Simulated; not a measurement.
# Cm²⁺ in [Rn] 5f8: an all-electron calculation

What are the levels of the curium ion Cm2+, how large are its shells, and how does its energy divide?

Program: a radial shooting solver on a logarithmic mesh, Libxc functionals. Level of theory: scalar-relativistic Kohn-Sham, HCTH/407, spin-polarised, spherical densities, finite nucleus; open shells are filled with parallel spins first. These are calculated values, not measurements, unless marked.

### Step 1. The system

| Quantity | Value |
| --- | --- |
| element | curium (Z = 96) |
| charge | +2 |
| electrons | 94 |
| configuration | [Rn] 5f8 |
| nuclear rms radius | 5.8153 fm |

Outer shells as boxes (Hund's rule):

Cm²⁺
```
[Rn] core
5f [↑↓][↑ ][↑ ][↑ ][↑ ][↑ ][↑ ]
```

In the logs a row gives level, spin channel, occupation and eigenvalue; Etot, Ekin, Encl (electron-nucleus), Eh (Hartree) and Exc are energies, all in hartree; err is the last residual, it the number of iterations.

### Step 2. The run

Input:

```text
Z 96
configuration [Rn] 5f8
relativity scalar-relativistic
functional hcth_407
spin polarised
nucleus finite rms 5.8153 fm
c 137.035999084
```

Output:

```text
1s      1   1.0000       -4728.80999422
2s      1   1.0000        -899.93551065
2p      1   3.0000        -736.89995887
3s      1   1.0000        -230.82852165
3p      1   3.0000        -185.99816444
3d      1   5.0000        -149.51176571
4s      1   1.0000         -60.65196350
4p      1   3.0000         -46.01254061
4d      1   5.0000         -32.13030733
4f      1   7.0000         -17.72888558
5s      1   1.0000         -14.11748701
5p      1   3.0000          -9.49975109
5d      1   5.0000          -4.86829849
5f      1   7.0000          -0.69339710
6s      1   1.0000          -2.50987244
6p      1   3.0000          -1.41511774
1s      2   1.0000       -4728.81004099
2s      2   1.0000        -899.93418895
2p      2   3.0000        -736.89872006
3s      2   1.0000        -230.80126440
3p      2   3.0000        -185.96955090
3d      2   5.0000        -149.48894005
4s      2   1.0000         -60.63379019
4p      2   3.0000         -45.99696112
4d      2   5.0000         -32.11301239
4f      2   7.0000         -17.70220952
5s      2   1.0000         -14.02930275
5p      2   3.0000          -9.38404484
5d      2   5.0000          -4.72616764
5f      2   1.0000          -0.55185197
6s      2   1.0000          -2.36735892
6p      2   3.0000          -1.31390800
Etot -31214.63285868587
Ekin 37341.35618011888
Encl -79549.40993225762
Eh 11519.623210758855
Exc -526.2023173059786
err 9.688925080076128e-09
it 17
```

### Step 3. Shells

Radial moments (bohr):

| level | occupation | energy (eV) | <r> | outermost maximum (interpolated) | 90 % within | nodes |
| --- | --- | --- | --- | --- | --- | --- |
| 1s down | 1 | -128677 | 0.01281 | 0.00751 | 0.0238 | 0 |
| 1s up | 1 | -128677 | 0.01281 | 0.00751 | 0.0238 | 0 |
| 2s up | 1 | -24488 | 0.05372 | 0.0452 | 0.0841 | 1 |
| 2s down | 1 | -24488 | 0.05372 | 0.0452 | 0.0841 | 1 |
| 2p up | 3 | -20052 | 0.05064 | 0.0391 | 0.0829 | 0 |
| 2p down | 3 | -20052 | 0.05064 | 0.0391 | 0.0829 | 0 |
| 3s up | 1 | -6281.2 | 0.1387 | 0.128 | 0.204 | 2 |
| 3s down | 1 | -6280.4 | 0.1387 | 0.128 | 0.204 | 2 |
| 3p up | 3 | -5061.3 | 0.1438 | 0.132 | 0.215 | 1 |
| 3p down | 3 | -5060.5 | 0.1438 | 0.132 | 0.215 | 1 |
| 3d up | 5 | -4068.4 | 0.1311 | 0.108 | 0.203 | 0 |
| 3d down | 5 | -4067.8 | 0.1311 | 0.108 | 0.203 | 0 |
| 4s up | 1 | -1650.4 | 0.2988 | 0.285 | 0.427 | 3 |
| 4s down | 1 | -1649.9 | 0.2988 | 0.285 | 0.427 | 3 |
| 4p up | 3 | -1252.1 | 0.3235 | 0.306 | 0.467 | 2 |
| 4p down | 3 | -1251.6 | 0.3235 | 0.306 | 0.467 | 2 |
| 4d up | 5 | -874.31 | 0.3347 | 0.309 | 0.494 | 1 |
| 4d down | 5 | -873.84 | 0.3347 | 0.309 | 0.494 | 1 |
| 4f up | 7 | -482.43 | 0.3269 | 0.266 | 0.504 | 0 |
| 4f down | 7 | -481.70 | 0.3268 | 0.266 | 0.503 | 0 |
| 5s up | 1 | -384.16 | 0.6137 | 0.585 | 0.865 | 4 |
| 5s down | 1 | -381.76 | 0.6121 | 0.584 | 0.862 | 4 |
| 5p up | 3 | -258.50 | 0.6931 | 0.652 | 0.985 | 3 |
| 5p down | 3 | -255.35 | 0.6907 | 0.651 | 0.981 | 3 |
| 5d up | 5 | -132.47 | 0.8062 | 0.732 | 1.17 | 2 |
| 5d down | 5 | -128.61 | 0.8031 | 0.729 | 1.17 | 2 |
| 6s up | 1 | -68.297 | 1.348 | 1.23 | 1.92 | 5 |
| 6s down | 1 | -64.419 | 1.365 | 1.24 | 1.94 | 5 |
| 6p up | 3 | -38.507 | 1.677 | 1.49 | 2.42 | 4 |
| 6p down | 3 | -35.753 | 1.721 | 1.51 | 2.50 | 4 |
| 5f up | 7 | -18.868 | 1.235 | 0.922 | 1.99 | 1 |
| 5f down | 1 | -15.017 | 1.303 | 0.920 | 2.16 | 1 |

Radial density 4πr²ρ:

| r (bohr) | 4πr²ρ (e/bohr) |
| --- | --- |
| 0.000704 | 17.66 |
| 0.00109 | 30.85 |
| 0.00170 | 51.50 |
| 0.00264 | 80.36 |
| 0.00409 | 113.3 |
| 0.00636 | 137.3 |
| 0.00995 | 136.9 |
| 0.0155 | 123.0 |
| 0.0240 | 145.4 |
| 0.0373 | 190.1 |
| 0.0578 | 162.6 |
| 0.0898 | 169.1 |
| 0.139 | 163.0 |
| 0.218 | 121.4 |
| 0.339 | 112.5 |
| 0.526 | 47.25 |
| 0.817 | 34.82 |
| 1.27 | 15.54 |
| 1.97 | 5.550 |
| 3.06 | 0.5771 |

Slater integrals of the outer shells (eV):

| integral | shells | value |
| --- | --- | --- |
| F0 | 5f, 5f | 20.172 |
| F2 | 5f, 5f | 9.907 |
| F4 | 5f, 5f | 6.425 |
| F6 | 5f, 5f | 4.701 |
| F0 | 5f, 6p | 16.351 |
| F2 | 5f, 6p | 7.305 |
| G2 | 5f, 6p | 4.962 |
| G4 | 5f, 6p | 3.631 |
| F0 | 5f, 6s | 18.856 |
| G3 | 5f, 6s | 6.022 |

X-ray form factor f at sin θ/λ (1/Å): 0.05: 93.01, 0.15: 86.24, 0.25: 76.82, 0.4: 64.28, 0.6: 52.43, 1: 37.37, 1.5: 26.13.

### Step 4. Summary of results

```
                        quantity                     value
                    total energy       -31214.6329 hartree
exchange-correlation share of it                    1.69 %
                            −T/E                    1.1963
          highest occupied level       5f down, -15.017 eV
    most extended occupied level  6p down, <r> = 1.72 bohr
 radius at density 0.001 e/bohr³                 3.63 bohr
    maxima of the radial density                         4
         ionisation energy, NIST       20.1 (semi-emp.) eV
```

What this shows: 6 principal shells are occupied and 4 maxima appear in the radial density; where shells overlap, one shows as a shoulder or not at all. Relativity lifts −T/E to 1.196. Minus the highest eigenvalue, 15.017 eV, is 75 % of the tabulated ionisation energy (20.1 eV); the potential of a semilocal functional falls off too fast, so its top eigenvalue is too shallow. Open shells are spherical and high-spin; term and fine-structure splittings are not resolved. Spin-orbit splitting is averaged out at the scalar-relativistic level.

Run time: the run behind this took 0.4 s on one thread (processor not recorded).
